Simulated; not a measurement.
# CS2: a trial structure relaxed, part 2 of 3

Where does this trial cell of CS2 go when cell and atoms are let free?

DFT PBE+D3(BJ), scalar-relativistic, plane waves, PAW.

**4. Coarse relaxation**

input.yaml reads:

```yaml
crystal:
  lattice:
    - [2.97781796, 0.0, 0.0]
    - [0.0, 2.97781796, 0.0]
    - [0.0, 0.0, 6.17313407]
  atoms:
    - { symbol: C, position: [0.0, 0.0, 0.0] }
    - { symbol: S, position: [0.5, 0.5, 0.28432271] }
    - { symbol: S, position: [0.5, 0.5, 0.71567729] }
basis:
  ecutwfc: 420
kpoints:
  mp_grid: { grid: [6, 6, 4] }
hamiltonian:
  xc: pbe
  dispersion: d3bj
scf:
  occupations: { method: gaussian, width: 0.1 }
  lower_state_search: "off"
output:
  forces: true
  stress: true
  eigenvalues: true
relax:
  adjacent_minimum: "off"
  f_tol: 0.04
  max_steps: 70
  cell: { stress_tol: 0.4 }
```

Run with:

```
dft run input.yaml --threads 1 --pin off --max-ram 2560MiB --backend cpu --events-out ev --progress --plain --runs-dir out
```

Standard output:

```text
Warning: RAYON_NUM_THREADS=1 ignored (pool sized by the plan → 1); use --threads N
Engine: dft, aarch64-unknown-linux-gnu
Pseudopotentials: kind: paw
Pseudopotential: C, paw, valence charge 4, recommended cutoff 420 eV (normal), C.paw
Pseudopotential: S, paw, valence charge 6, recommended cutoff 420 eV (normal), S.paw
Functional definition: PBE
  parameter kappa = 0.804
  parameter beta = 0.06672455060314922
  exchange = pbe_x(kappa = kappa, mu = beta*pi^2/3)
  correlation = pbe_c(beta = beta)
Crystal: 3 atoms, lattice volume = 54.740 Å³
Basis set: ecut = 420 eV, 1041 PW (Γ), exchange–correlation on 40×40×90 points (8 copies of the dense FFT grid, shifted against one another)
Bands: 12, of which v1, the nominal top of the filled ones, is band 8 counted from 1 (7 counted from 0)
Symmetry: 16 space group operations
Space group: P4/mmm (ITA 123), of the structure as read, at distance tolerance 3.8e-5 Å
k-points: 30 of 144
Non-local potential: C, projectors of the file, l = 0: 2, l = 1: 2, l = 2: 1
Non-local potential: S, projectors of the file, l = 0: 2, l = 1: 2, l = 2: 2
PAW form: soft (Blöchl's): semilocal exchange-correlation on the pseudo side does not see the compensation charge
PAW one-centre angular grid: C, 110 points (default); XC on 64 Gauss nodes
PAW one-centre angular grid: S, 110 points (default); XC on 64 Gauss nodes
Initial density: superposition of atomic densities (neutral atoms: chi_scale 0, normalization atom), corrected by the library's trained network
Initial wavefunctions: pseudopotential atomic-orbital guess
Functional: x = pbe(κ = 0.804, μ = 0.2195149727645171), c = pbe(β = 0.06672455060314922)
SCF iter   1: F=—  HF=-2048.116138 eV  |F-HF|=—  |Δ(HF+E_count)|=         —  Δρ=7.42e-3  dr2=5.70e-2  ethr=1.77e-3  ⟨swp⟩=5.9  Hψ=2058  notcnv=0
preconditioner: auto → none  [insulator: Δε(μ)=0.128 eV  Ē_g=7.243 eV  σ=0.100 eV  W_gap=0.58  n_scr=8 (ndim 8)  ℏωp=20.1 eV  f_vac=0.001  D(μ)=2.16/eV (n_scr^D=16)  ε∞_Penn≈8.7]
SCF iter   2: F=—  HF=-2048.110213 eV  |F-HF|=—  |Δ(HF+E_count)|=   5.92e-3  Δρ=3.16e-3  dr2=8.39e-3  ethr=3.57e-4  ⟨swp⟩=1.0  Hψ=601  notcnv=0
SCF iter   3: F=—  HF=-2048.109566 eV  |F-HF|=—  |Δ(HF+E_count)|=   6.47e-4  Δρ=6.69e-4  dr2=7.86e-4  ethr=5.25e-5  ⟨swp⟩=1.3  Hψ=378  notcnv=0
SCF iter   4: F=—  HF=-2048.109517 eV  |F-HF|=—  |Δ(HF+E_count)|=   4.92e-5  Δρ=2.14e-4  dr2=5.78e-5  ethr=4.91e-6  ⟨swp⟩=2.1  Hψ=462  notcnv=0
SCF iter   5: F=—  HF=-2048.109623 eV  |F-HF|=—  |Δ(HF+E_count)|=   1.06e-4  Δρ=6.53e-5  dr2=1.51e-6  ethr=3.61e-7  ⟨swp⟩=2.3  Hψ=513  notcnv=0
SCF iter   6: F=-2048.109625 eV  HF=-2048.109625 eV  |F-HF|=3.34e-8  |Δ(HF+E_count)|=   2.44e-6  Δρ=7.53e-6  dr2=1.24e-8  ethr=6.25e-10  ⟨swp⟩=3.9  Hψ=1654  notcnv=0
SCF 1 converged in 6 iterations: F = -2048.109625 eV  dr2 = 1.24e-8
relax step   1: F+E_penalty+E_count = -2048.10962528 eV  Δ(F+E_penalty+E_count) = +0.000e0 eV  max|allowed force component| = 6.297e-1 eV/Å  Δτ_max = 0.0000 Å  P = -15.402 GPa  Ω = 54.740 Å³  (6 SCF iters, dr2 threshold 1.00e-7 eV, accepted)
Crystal: 3 atoms, lattice volume = 49.380 Å³
Basis set: ecut = 420 eV, 943 PW (Γ), exchange–correlation on 40×40×90 points (8 copies of the dense FFT grid, shifted against one another)
Initial density: handed on by an earlier stage of this run
Initial wavefunctions: those handed on with the density
iter 1 solved again at ethr=7.72e-4 eV; its pass at ethr=3.10e-3 eV (dr2=1.23e-1 eV) is discarded
SCF iter   1: F=—  HF=-2048.700201 eV  |F-HF|=—  |Δ(HF+E_count)|=         —  Δρ=1.06e-2  dr2=1.35e-1  ethr=7.72e-4  ⟨swp⟩=1.0  Hψ=2553  notcnv=0
eigensolver tolerance schedule calibrated: the retry pair's looser diagonalisation under-reported the residual by θ = 0.09 (0.14/decade); ethr = c·dr2/N_el runs at the constant in force after the calibration composes with the one it found (an armed cap, an earlier calibration), c = 4.9e-2
preconditioner: auto → none  [metal: Δε(μ)=0.085 eV  Ē_g=7.715 eV  σ=0.100 eV  W_gap=0.44  n_scr=8 (ndim 8)  ℏωp=21.1 eV  f_vac=0.000  D(μ)=2.21/eV (n_scr^D=16)]
SCF iter   2: F=—  HF=-2048.688650 eV  |F-HF|=—  |Δ(HF+E_count)|=   1.16e-2  Δρ=4.75e-3  dr2=2.06e-2  ethr=4.14e-4  ⟨swp⟩=1.0  Hψ=360  notcnv=0
SCF iter   3: F=—  HF=-2048.687016 eV  |F-HF|=—  |Δ(HF+E_count)|=   1.63e-3  Δρ=1.68e-3  dr2=5.30e-3  ethr=6.32e-5  ⟨swp⟩=2.1  Hψ=502  notcnv=0
SCF iter   4: F=—  HF=-2048.686255 eV  |F-HF|=—  |Δ(HF+E_count)|=   7.61e-4  Δρ=4.47e-4  dr2=9.29e-5  ethr=1.62e-5  ⟨swp⟩=2.1  Hψ=501  notcnv=0
SCF iter   5: F=—  HF=-2048.686495 eV  |F-HF|=—  |Δ(HF+E_count)|=   2.39e-4  Δρ=7.03e-5  dr2=3.79e-6  ethr=2.85e-7  ⟨swp⟩=2.1  Hψ=548  notcnv=0
SCF iter   6: F=-2048.686496 eV  HF=-2048.686496 eV  |F-HF|=3.81e-8  |Δ(HF+E_count)|=   9.76e-7  Δρ=9.62e-6  dr2=1.76e-8  ethr=9.20e-10  ⟨swp⟩=5.1  Hψ=1723  notcnv=0
WARN: dispersion: an atom stands within reach of a switch of its C6 between two reference coordination numbers of its element: through that C6 alone, e_disp changes by 0.025 eV or more while the distances to its neighbours run over a stretch of 0.05 Å that contains this geometry (sites counted from 0 in the run's list of atoms or, in a supercell that it derives, in that cell's: here a list of 3) — site 0 (C): coordination number 1.454 (about 1.13 to 1.78 with every neighbour 0.05 Å farther or nearer), switch near 1.493 between the references 0.987 (weight 0.58) and 1.998 (weight 0.42), e_disp changing by some 0.04 eV. This is how the published method behaves, and the energy and the forces stay consistent. Where you compare this geometry's total energy with another's, compare their components.e_disp too, and, where the geometries are yours to choose, keep both on one side of the switch, which a site's coordination number tells: a relaxation that ends in reach of it can search the other side under relax.adjacent_minimum: search, except where no move that the cell, the constraints and the symmetry allow carries the atom there
SCF 2 converged in 6 iterations: F = -2048.686496 eV  dr2 = 1.76e-8
relax step   2: F+E_penalty+E_count = -2048.68649585 eV  Δ(F+E_penalty+E_count) = -5.769e-1 eV  max|allowed force component| = 3.527e-1 eV/Å  Δτ_max = 0.0555 Å  P = -10.164 GPa  Ω = 49.380 Å³  energy of the carried Pulay correction = +2.717e-3 eV  (6 SCF iters, dr2 threshold 3.00e-7 eV, accepted)
Crystal: 3 atoms, lattice volume = 44.819 Å³
Basis set: ecut = 420 eV, 895 PW (Γ), exchange–correlation on 40×40×90 points (8 copies of the dense FFT grid, shifted against one another)
iter 1 solved again at ethr=9.04e-4 eV; its pass at ethr=3.10e-3 eV (dr2=1.45e-1 eV) is discarded
SCF iter   1: F=—  HF=-2049.044205 eV  |F-HF|=—  |Δ(HF+E_count)|=         —  Δρ=1.33e-2  dr2=1.54e-1  ethr=9.04e-4  ⟨swp⟩=1.0  Hψ=2607  notcnv=0
eigensolver tolerance schedule calibrated: the retry pair's looser diagonalisation under-reported the residual by θ = 0.06 (0.12/decade); ethr = c·dr2/N_el runs at the constant in force after the calibration composes with the one it found (an armed cap, an earlier calibration), c = 7.2e-2
preconditioner: auto → none  [metal: Δε(μ)=0.068 eV  Ē_g=8.302 eV  σ=0.100 eV  W_gap=0.35  n_scr=8 (ndim 8)  ℏωp=22.2 eV  f_vac=0.000  D(μ)=3.05/eV (n_scr^D=38)]
SCF iter   2: F=—  HF=-2049.027768 eV  |F-HF|=—  |Δ(HF+E_count)|=   1.64e-2  Δρ=5.55e-3  dr2=2.36e-2  ethr=6.94e-4  ⟨swp⟩=1.0  Hψ=360  notcnv=0
SCF iter   3: F=—  HF=-2049.025190 eV  |F-HF|=—  |Δ(HF+E_count)|=   2.58e-3  Δρ=1.54e-3  dr2=3.56e-3  ethr=1.06e-4  ⟨swp⟩=2.1  Hψ=535  notcnv=0
SCF iter   4: F=—  HF=-2049.024583 eV  |F-HF|=—  |Δ(HF+E_count)|=   6.08e-4  Δρ=5.66e-4  dr2=8.20e-5  ethr=1.60e-5  ⟨swp⟩=2.1  Hψ=491  notcnv=0
SCF iter   5: F=—  HF=-2049.024822 eV  |F-HF|=—  |Δ(HF+E_count)|=   2.40e-4  Δρ=9.53e-5  dr2=4.24e-6  ethr=3.68e-7  ⟨swp⟩=2.2  Hψ=571  notcnv=0
SCF iter   6: F=-2049.024821 eV  HF=-2049.024821 eV  |F-HF|=1.26e-7  |Δ(HF+E_count)|=   1.07e-6  Δρ=2.34e-5  dr2=1.34e-7  ethr=1.35e-9  ⟨swp⟩=2.9  Hψ=1493  notcnv=0
SCF 3 converged in 6 iterations: F = -2049.024821 eV  dr2 = 1.34e-7
relax step   3: F+E_penalty+E_count = -2049.02482121 eV  Δ(F+E_penalty+E_count) = -3.383e-1 eV  max|allowed force component| = 2.641e-1 eV/Å  Δτ_max = 0.0458 Å  P = -6.737 GPa  Ω = 44.819 Å³  energy of the carried Pulay correction = +5.260e-3 eV  (6 SCF iters, dr2 threshold 3.00e-7 eV, accepted)
[... from here on, the SCF cycles and remarks between the steps are left out ...]
relax step   4: F+E_penalty+E_count = -2049.17614795 eV  Δ(F+E_penalty+E_count) = -1.513e-1 eV  max|allowed force component| = 7.866e-2 eV/Å  Δτ_max = 0.0506 Å  P = +2.904 GPa  Ω = 40.781 Å³  energy of the carried Pulay correction = +7.715e-3 eV  (7 SCF iters, dr2 threshold 3.00e-7 eV, accepted)
relax step   5: F+E_penalty+E_count = -2049.30092943 eV  Δ(F+E_penalty+E_count) = -1.248e-1 eV  max|allowed force component| = 7.298e-2 eV/Å  Δτ_max = 0.0551 Å  P = +2.246 GPa  Ω = 40.454 Å³  energy of the carried Pulay correction = +7.923e-3 eV  (6 SCF iters, dr2 threshold 3.00e-7 eV, accepted)
relax step   6: F+E_penalty+E_count = -2049.43969540 eV  Δ(F+E_penalty+E_count) = -1.388e-1 eV  max|allowed force component| = 1.667e-1 eV/Å  Δτ_max = 0.0116 Å  P = +5.662 GPa  Ω = 39.642 Å³  energy of the carried Pulay correction = +8.446e-3 eV  (6 SCF iters, dr2 threshold 3.00e-7 eV, accepted)
relax step   7: F+E_penalty+E_count = -2049.52358419 eV  Δ(F+E_penalty+E_count) = -8.389e-2 eV  max|allowed force component| = 1.083e-1 eV/Å  Δτ_max = 0.0358 Å  P = +2.667 GPa  Ω = 41.603 Å³  energy of the carried Pulay correction = +7.199e-3 eV  (6 SCF iters, dr2 threshold 3.00e-7 eV, accepted)
relax step   8: F+E_penalty+E_count = -2049.53332142 eV  Δ(F+E_penalty+E_count) = -9.737e-3 eV  max|allowed force component| = 1.970e-1 eV/Å  Δτ_max = 0.0625 Å  P = -2.313 GPa  Ω = 44.254 Å³  energy of the carried Pulay correction = +5.592e-3 eV  (7 SCF iters, dr2 threshold 3.00e-7 eV, accepted)
relax step   9: F+E_penalty+E_count = -2049.56542922 eV  Δ(F+E_penalty+E_count) = -3.211e-2 eV  max|allowed force component| = 6.865e-1 eV/Å  Δτ_max = 0.0309 Å  P = -1.809 GPa  Ω = 43.765 Å³  energy of the carried Pulay correction = +5.882e-3 eV  (6 SCF iters, dr2 threshold 3.00e-7 eV, accepted)
relax step  10: F+E_penalty+E_count = -2049.37088164 eV  Δ(F+E_penalty+E_count) = +1.945e-1 eV  max|allowed force component| = 3.900e0 eV/Å  Δτ_max = 0.1949 Å  P = +7.679 GPa  Ω = 45.359 Å³  energy of the carried Pulay correction = +4.947e-3 eV  (6 SCF iters, dr2 threshold 3.00e-7 eV, rejected (line search))
relax step  11: F+E_penalty+E_count = -2049.59083248 eV  Δ(F+E_penalty+E_count) = -2.540e-2 eV  max|allowed force component| = 4.555e-1 eV/Å  Δτ_max = 0.0368 Å  P = -2.320 GPa  Ω = 43.765 Å³  energy of the carried Pulay correction = +5.882e-3 eV  (7 SCF iters, accepted)
relax step  12: F+E_penalty+E_count = -2049.63382017 eV  Δ(F+E_penalty+E_count) = -4.299e-2 eV  max|allowed force component| = 1.981e-2 eV/Å  Δτ_max = 0.0660 Å  P = +0.488 GPa  Ω = 43.056 Å³  energy of the carried Pulay correction = +6.307e-3 eV  (6 SCF iters, dr2 threshold 3.00e-7 eV, accepted)
relax step  13: F+E_penalty+E_count = -2049.63588485 eV  Δ(F+E_penalty+E_count) = -2.065e-3 eV  max|allowed force component| = 9.120e-2 eV/Å  Δτ_max = 0.0008 Å  P = +0.447 GPa  Ω = 43.347 Å³  energy of the carried Pulay correction = +6.131e-3 eV  (6 SCF iters, dr2 threshold 3.00e-7 eV, accepted)
relax step  14: F+E_penalty+E_count = -2049.63627401 eV  Δ(F+E_penalty+E_count) = -3.892e-4 eV  max|allowed force component| = 5.078e-2 eV/Å  Δτ_max = 0.0077 Å  P = -0.076 GPa  Ω = 43.611 Å³  energy of the carried Pulay correction = +5.973e-3 eV  (6 SCF iters, dr2 threshold 3.00e-7 eV, accepted)
relax step  15: F+E_penalty+E_count = -2049.63633907 eV  Δ(F+E_penalty+E_count) = -6.506e-5 eV  max|allowed force component| = 2.531e-2 eV/Å  Δτ_max = 0.0039 Å  P = +0.056 GPa  Ω = 43.628 Å³  energy of the carried Pulay correction = +5.963e-3 eV  (6 SCF iters, dr2 threshold 1.61e-7 eV, accepted)
Basis set: ecut = 420 eV, 839 PW (Γ), exchange–correlation on 48×48×64 points (8 copies of the dense FFT grid, shifted against one another)
Initial wavefunctions: pseudopotential atomic-orbital guess (no wavefunctions were taken with the density)
iter 1 solved again at ethr=4.23e-7 eV; its pass at ethr=3.10e-3 eV (dr2=6.77e-5 eV) is discarded
SCF iter   1: F=—  HF=-2049.635983 eV  |F-HF|=—  |Δ(HF+E_count)|=         —  Δρ=1.57e-4  dr2=9.63e-7  ethr=4.23e-7  ⟨swp⟩=3.1  Hψ=3272  notcnv=0
SCF iter   2: F=—  HF=-2049.636002 eV  |F-HF|=—  |Δ(HF+E_count)|=   1.88e-5  Δρ=8.05e-5  dr2=2.50e-7  ethr=6.02e-9  ⟨swp⟩=2.2  Hψ=576  notcnv=0
SCF iter   3: F=—  HF=-2049.636005 eV  |F-HF|=—  |Δ(HF+E_count)|=   3.28e-6  Δρ=4.00e-6  dr2=1.46e-8  ethr=1.56e-9  ⟨swp⟩=2.0  Hψ=579  notcnv=0
iter 4 did not close the SCF: its close was put off for the readings that it lacked (scf_convergence_deferred on its scf_iter line)
SCF iter   4: F=-2049.636005 eV  HF=-2049.636005 eV  |F-HF|=2.59e-11  |Δ(HF+E_count)|=   3.02e-9  Δρ=1.73e-6  dr2=6.97e-10  ethr=9.13e-11  ⟨swp⟩=2.1  Hψ=521  notcnv=0
iter 5 did not close the SCF: its close was put off for the readings that it lacked (scf_convergence_deferred on its scf_iter line)
SCF iter   5: F=-2049.636005 eV  HF=-2049.636005 eV  |F-HF|=1.27e-11  |Δ(HF+E_count)|=  3.81e-10  Δρ=2.71e-7  dr2=1.38e-11  ethr=4.36e-12  ⟨swp⟩=2.3  Hψ=549  notcnv=0
SCF iter   6: F=-2049.636005 eV  HF=-2049.636005 eV  |F-HF|=0.00e0  |Δ(HF+E_count)|=  1.64e-11  Δρ=5.92e-8  dr2=6.19e-13  ethr=1.00e-12  ⟨swp⟩=2.0  Hψ=1067  notcnv=0
WARN: dispersion: an atom stands within reach of a switch of its C6 between two reference coordination numbers of its element: through that C6 alone, e_disp changes by 0.025 eV or more while the distances to its neighbours run over a stretch of 0.05 Å that contains this geometry (sites counted from 0 in the run's list of atoms or, in a supercell that it derives, in that cell's: here a list of 3) — site 0 (C): coordination number 1.963 (about 1.53 to 2.39 with every neighbour 0.05 Å farther or nearer), switch near 1.493 between the references 1.998 (weight 0.97) and 0.987 (weight 0.02), e_disp changing by some 0.03 eV. This is how the published method behaves, and the energy and the forces stay consistent. Where you compare this geometry's total energy with another's, compare their components.e_disp too, and, where the geometries are yours to choose, keep both on one side of the switch, which a site's coordination number tells: a relaxation that ends in reach of it can search the other side under relax.adjacent_minimum: search, except where no move that the cell, the constraints and the symmetry allow carries the atom there
SCF 16 converged in 6 iterations: F = -2049.636005 eV  dr2 = 6.19e-13
relax step  16: F+E_penalty+E_count = -2049.63600522 eV  Δ(F+E_penalty+E_count) = +3.338e-4 eV  max|allowed force component| = 2.510e-2 eV/Å  Δτ_max = 0.0000 Å  P = +0.041 GPa  Ω = 43.628 Å³  stress off target by 1.06e-1 GPa  SCF on the basis re-selected at this cell (its energy is not comparable with the rows above)  (6 SCF iters)
basis re-selected at this cell: Δ(F+E_penalty+E_count) = +3.338e-4 eV, ΔP = -0.015 GPa vs the last step (what re-selecting the basis moved, of the pressure what is left beyond the Pulay correction that the steps carried, after the strain that the cell walked since its last selection, with what the two solves' SCF thresholds leave and, on support functions, any second-order correction that the steps lacked; it is no measure of the basis error at this ecutwfc). The dense FFT grid was sized anew with the basis: this SCF ran on 24×24×32 points, the steps before it on 20×20×45, so part of this shift can come from that change (see relax.cell in the input reference). This SCF's stress stands 1.06e-1 GPa from its target on what of the cell is left free (relax.cell.stress_tol is 4.00e-1 GPa) and its largest allowed force component is 2.51e-2 eV/Å (relax.f_tol is 4.00e-2 eV/Å): within both
SCF converged after 6 iterations
Free energy (F): -2049.636005 eV
Harris-Foulkes:  -2049.636005 eV  (|F-HF|=0.00e0)
Internal energy: -2049.629843 eV  (E = F + TS)
E sigma→0 (E₀):  -2049.632924 eV
Entropy (-TS):   -0.006163 eV (-2.054 meV/atom)
Fermi energy:    8.083003 eV
--- Per-component energies (eV) ---
  E_band       = 16.883578
  E_kinetic    = 286.009790
  E_local      = -231.911001  (includes V_loc(G=0)·N_el)
  E_nonlocal   = 87.767598
  E_hartree    = 58.856308
  E_xc         = -238.098160
  E_vxc        = -228.967495  (∫ρ·V_xc dr)
  E_paw        = -1297.403579  (= ΣΔE_a)
  E_vpaw       = -13.727937  (= ΣTr[D̂ρ^β])
  E_aug_tail   = 0.000004  (compensation charges beyond the density's cutoff)
  E_ewald      = -713.952790
  E_disp       = -0.898013  (pairwise vdW)
  E_smearing   = -0.006163  (= −TS)
  E_closure    = 0.000000  (closes the sum)
  Σ components = -2049.636005   (vs F -2049.636005, Δ=0.00e0)
--- Forces (eV/Å), atoms counted from 1 ---
  atom   1  C     -0.00000000     0.00000000     0.00000000
  atom   2  S      0.00000000     0.00000000    -0.02510392
  atom   3  S      0.00000000     0.00000000     0.02510392
  max |Σ_I F_I| component: 6.94e-18 eV/Å
--- Stress (GPa, compression-positive) ---
        0.007968       0.000000       0.000000
        0.000000       0.007968       0.000000
        0.000000       0.000000       0.106330
  P = ⅓ Tr σ = 0.0408 GPa (0.408 kbar)
--- Band table (eV; the first three rows and the last of 30) ---
  k-point 0: bands = ["-9.5085", "-3.6102", "-3.0657", "4.0304", "4.6653", "4.6653", "8.8677", "9.2616", "9.2616", "9.7260", "9.7260", "13.0132"]
  k-point 1: bands = ["-9.1749", "-5.7837", "-0.4600", "3.8582", "5.0029", "5.0029", "7.5636", "7.5636", "8.5294", "11.2543", "11.2543", "11.3488"]
  k-point 2: bands = ["-8.5861", "-7.0871", "1.6157", "3.1377", "5.9092", "5.9092", "6.0909", "6.0909", "8.6474", "9.3966", "11.9862", "11.9862"]
  k-point 29: bands = ["-6.8844", "-3.4963", "-0.6997", "2.2174", "2.2174", "2.6112", "2.6112", "5.4352", "6.5521", "9.8503", "11.2294", "11.2294"]
--- Relaxed structure (15 steps of the walk, 14 accepted, 1 SCFs on fresh bases) ---
  F+E_penalty+E_count = -2049.63600522 eV   max|allowed force component| = 2.510e-2 eV/Å   (the final SCF, on the basis selected at the relaxed cell)
  cell:  # Å, volume = 43.6279 Å³
    - [3.0742961525175465, 3.0586491177371552e-33, 0.0]
    - [2.907604716861246e-33, 3.0742961525175465, 0.0]
    - [0.0, 0.0, 4.616078706801165]
  atoms:
    - { symbol: C, position: [-1.6126863089237725e-35, 3.010628487938635e-36, -3.746823912145719e-19] }
    - { symbol: S, position: [0.49999999999999994, 0.49999999999999994, 0.2857473389507556] }
    - { symbol: S, position: [0.49999999999999994, 0.49999999999999994, 0.7142526610492442] }
```

Wall time 22 s (1 thread of Arm Neoverse V1, shared host); peak memory 0.3 GiB.

The steps of the relaxation:

| step | energy from step 1 (eV/cell) | largest force component (eV/Å) | pressure (GPa) | volume (Å³) |
| --- | --- | --- | --- | --- |
| 1 | 0.0000 | 0.6297 | -15.40 | 54.74 |
| 2 | -0.5769 | 0.3527 | -10.16 | 49.38 |
| 3 | -0.9152 | 0.2641 | -6.74 | 44.82 |
| 4 | -1.0665 | 0.0787 | 2.90 | 40.78 |
| 5 | -1.1913 | 0.0730 | 2.25 | 40.45 |
| 6 | -1.3301 | 0.1667 | 5.66 | 39.64 |
| 7 | -1.4140 | 0.1083 | 2.67 | 41.60 |
| 8 | -1.4237 | 0.1970 | -2.31 | 44.25 |
| 9 | -1.4558 | 0.6865 | -1.81 | 43.76 |
| 10 | -1.2613 | 3.9005 | 7.68 | 45.36 |
| 11 | -1.4812 | 0.4555 | -2.32 | 43.76 |
| 12 | -1.5242 | 0.0198 | 0.49 | 43.06 |
| 13 | -1.5263 | 0.0912 | 0.45 | 43.35 |
| 14 | -1.5266 | 0.0508 | -0.08 | 43.61 |
| 15 | -1.5267 | 0.0253 | 0.06 | 43.63 |
| 16 | -1.5264 | 0.0251 | 0.04 | 43.63 |

Step 1 is the start. Step 16 repeats the geometry before it on a plane-wave basis chosen anew for that cell, so its energy need not be comparable with the rows above. Step 10 was tried and not accepted.

|  | before | after | change |
| --- | --- | --- | --- |
| a (Å) | 2.978 | 3.074 | +3.2 % |
| b (Å) | 2.978 | 3.074 | +3.2 % |
| c (Å) | 6.173 | 4.616 | -25.2 % |
| volume (Å³/atom) | 18.25 | 14.54 | -20.3 % |
| shortest distance (Å) | 2.663 | 1.978 | -25.7 % |
| space group (0.01 Å) | P4/mmm | P4/mmm | same |

Forces and stress were held to the start's 16 operations: a distortion of lower symmetry was not tested.

(Continued in part 3 of 3.)
